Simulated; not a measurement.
**TiSn: what a guessed cell relaxes into**

The task: take a trial cell of TiSn to zero force and stress, then test the end with a random kick.

Computed with an electronic-structure code (DFT PBE, scalar-relativistic, plane waves, PAW, unless a step's input says otherwise).

## 1. The system as given

It takes space group Fm-3m (No. 225, cubic). The conventional cell has a = 5.535 Å, b = 5.535 Å, c = 5.535 Å, α = 90.00°, β = 90.00°, γ = 90.00°. Around Ti (site symmetry m-3m) lie 6 Sn at 2.77 Å. Around Sn (site symmetry m-3m) lie 6 Ti at 2.77 Å.

As a file:

```cif
data_structure
_symmetry_space_group_name_H-M 'P 1'
_symmetry_Int_Tables_number 1
_cell_length_a 3.9138
_cell_length_b 3.9138
_cell_length_c 3.9138
_cell_angle_alpha 60.000
_cell_angle_beta 60.000
_cell_angle_gamma 60.000
_cell_volume 42.39
loop_
_atom_site_label
_atom_site_type_symbol
_atom_site_fract_x
_atom_site_fract_y
_atom_site_fract_z
_atom_site_occupancy
Ti1 Ti 0.00000 0.00000 0.00000 1
Sn1 Sn 0.50000 0.50000 0.50000 1
```

The cell is invented: species swapped into a database cell of CaSe (Fm-3m, No. 225), with Ti on the Ca sites and Sn on the Se sites. The dimensions are guesses.

## 2. A first look at the guess

input.yaml reads:

```yaml
crystal:
  lattice:
    - [0.0, 2.76748891, 2.76748891]
    - [2.76748891, 0.0, 2.76748891]
    - [2.76748891, 2.76748891, 0.0]
  atoms:
    - { symbol: Ti, position: [0.0, 0.0, 0.0] }
    - { symbol: Sn, position: [0.5, 0.5, 0.5] }
basis:
  ecutwfc: 420
kpoints:
  mp_grid: { grid: [6, 6, 6] }
hamiltonian:
  xc: pbe
scf:
  occupations: { method: gaussian, width: 0.1 }
  lower_state_search: "off"
output:
  forces: true
  stress: true
  eigenvalues: true
```

The run is started by

```
dft run input.yaml --threads 1 --pin off --max-ram 2048MiB --backend cpu --events-out ev --progress --plain --runs-dir out
```

The program printed, cut to the lines that bear on the results:

```text
Warning: RAYON_NUM_THREADS=1 ignored (pool sized by the plan → 1); use --threads N
[...]
Pseudopotentials: kind: paw
Pseudopotential: Ti, paw, valence charge 12, recommended cutoff 420 eV (normal), Ti.paw
Pseudopotential: Sn, paw, valence charge 14, recommended cutoff 420 eV (normal), Sn.paw
Functional definition: PBE
[...]
Crystal: 2 atoms, lattice volume = 42.392 Å³
Basis set: ecut = 420 eV, 869 PW (Γ), exchange–correlation on 54×54×54 points (8 copies of the dense FFT grid, shifted against one another)
Bands: 17, of which v1, the nominal top of the filled ones, is band 13 counted from 1 (12 counted from 0)
Symmetry: 48 space group operations
Space group: Fm-3m (ITA 225), of the structure as read, at distance tolerance 3.5e-5 Å
[...]
SCF converged after 6 iterations
Free energy (F): -8523.984412 eV
[...]
E sigma→0 (E₀):  -8523.981863 eV
Entropy (-TS):   -0.005097 eV (-2.549 meV/atom)
Fermi energy:    12.352871 eV
[...]
--- Forces (eV/Å), atoms counted from 1 ---
  atom   1  Ti    -0.00000000     0.00000000     0.00000000
  atom   2  Sn     0.00000000    -0.00000000     0.00000000
[...]
--- Stress (GPa, compression-positive) ---
        3.160720      -0.000000      -0.000000
       -0.000000       3.160720      -0.000000
       -0.000000       0.000000       3.160720
  P = ⅓ Tr σ = 3.1607 GPa (31.607 kbar)
--- Band table (eV; the first three rows and the last of 16) ---
  k-point 0: bands = ["-44.8191", "-21.0922", "-21.0922", "-21.0922", "-8.5189", "-8.5189", "-8.4475", "-8.4475", "-8.4475", "2.5297", "12.5088", "12.5088", "12.5088", "12.8954", "12.8954", "15.8825", "15.8825"]
[...]
```

Run time: 1.6 s. Hardware: 1 thread of Arm Neoverse N1, shared host; peak memory 0.29 GiB.

The probe gives pressure 3.2 GPa, largest force 0.00 eV/Å, gap on this mesh none (metal). The relaxation goes to the converged mesh at once.

## 3. Spin check on a coarse mesh

Changes to input.yaml since step 2:

```diff
@@ -6,3 +6,3 @@
   atoms:
-    - { symbol: Ti, position: [0.0, 0.0, 0.0] }
+    - { symbol: Ti, position: [0.0, 0.0, 0.0], spin: 1.0 }
     - { symbol: Sn, position: [0.5, 0.5, 0.5] }
@@ -21 +21,4 @@
   eigenvalues: true
+  populations: true
+magnetization:
+  spin_polarized: true
```

The run is started by

```
dft run input.yaml --threads 1 --pin off --max-ram 2048MiB --backend cpu --events-out ev --progress --plain --runs-dir out
```

The program printed, cut to the lines that bear on the results:

```text
[...]
SCF converged after 15 iterations
Magnetization: 0.0000 μB (13.0000 up, 13.0000 down)
Absolute magnetization: 0.0000 μB (∫|ρ↑−ρ↓|, with the PAW one-centre terms)
Spin contamination: 0.0000 ħ² per cell (⟨S²⟩ above its minimum at these occupations)
Per-site moments (μB) at R_I (Å): [(-2.176166849837727e-7, 1.141589175375), (1.9572595091808985e-7, 1.141589175375)]
Free energy (F): -8523.984412 eV
[...]
  P = ⅓ Tr σ = 3.1607 GPa (31.607 kbar)
--- Band table (eV; the first three rows and the last of 32) ---
  k-point 0 ↑: bands = ["-44.8191", "-21.0922", "-21.0922", "-21.0922", "-8.5189", "-8.5189", "-8.4475", "-8.4475", "-8.4475", "2.5297", "12.5088", "12.5088", "12.5088", "12.8954", "12.8954", "15.8825", "15.8825", "15.8825"]
[...]
--- Löwdin populations: 2 sites ---
  site symbol       q [e]    m [muB]
     0     Ti     11.4537    -0.0000
     1     Sn     14.4635     0.0000
  spilling = 0.003185 (of n_electrons = 26.000000)
```

Run time: 5.6 s. Hardware: 1 thread of Arm Neoverse N1, shared host; peak memory 0.3 GiB.

By site:

| atom | Löwdin electrons |
| --- | --- |
| Ti1 | 11.45 |
| Sn2 | 14.46 |

The same cell is solved with trial moments on Ti. The largest site moment that stays is 0.00 μB and the cell's total 0.00 μB. The workflow keeps spin only above 0.25 μB on a site, so the next run goes without spin.

(Part 1 of 3 ends here.)
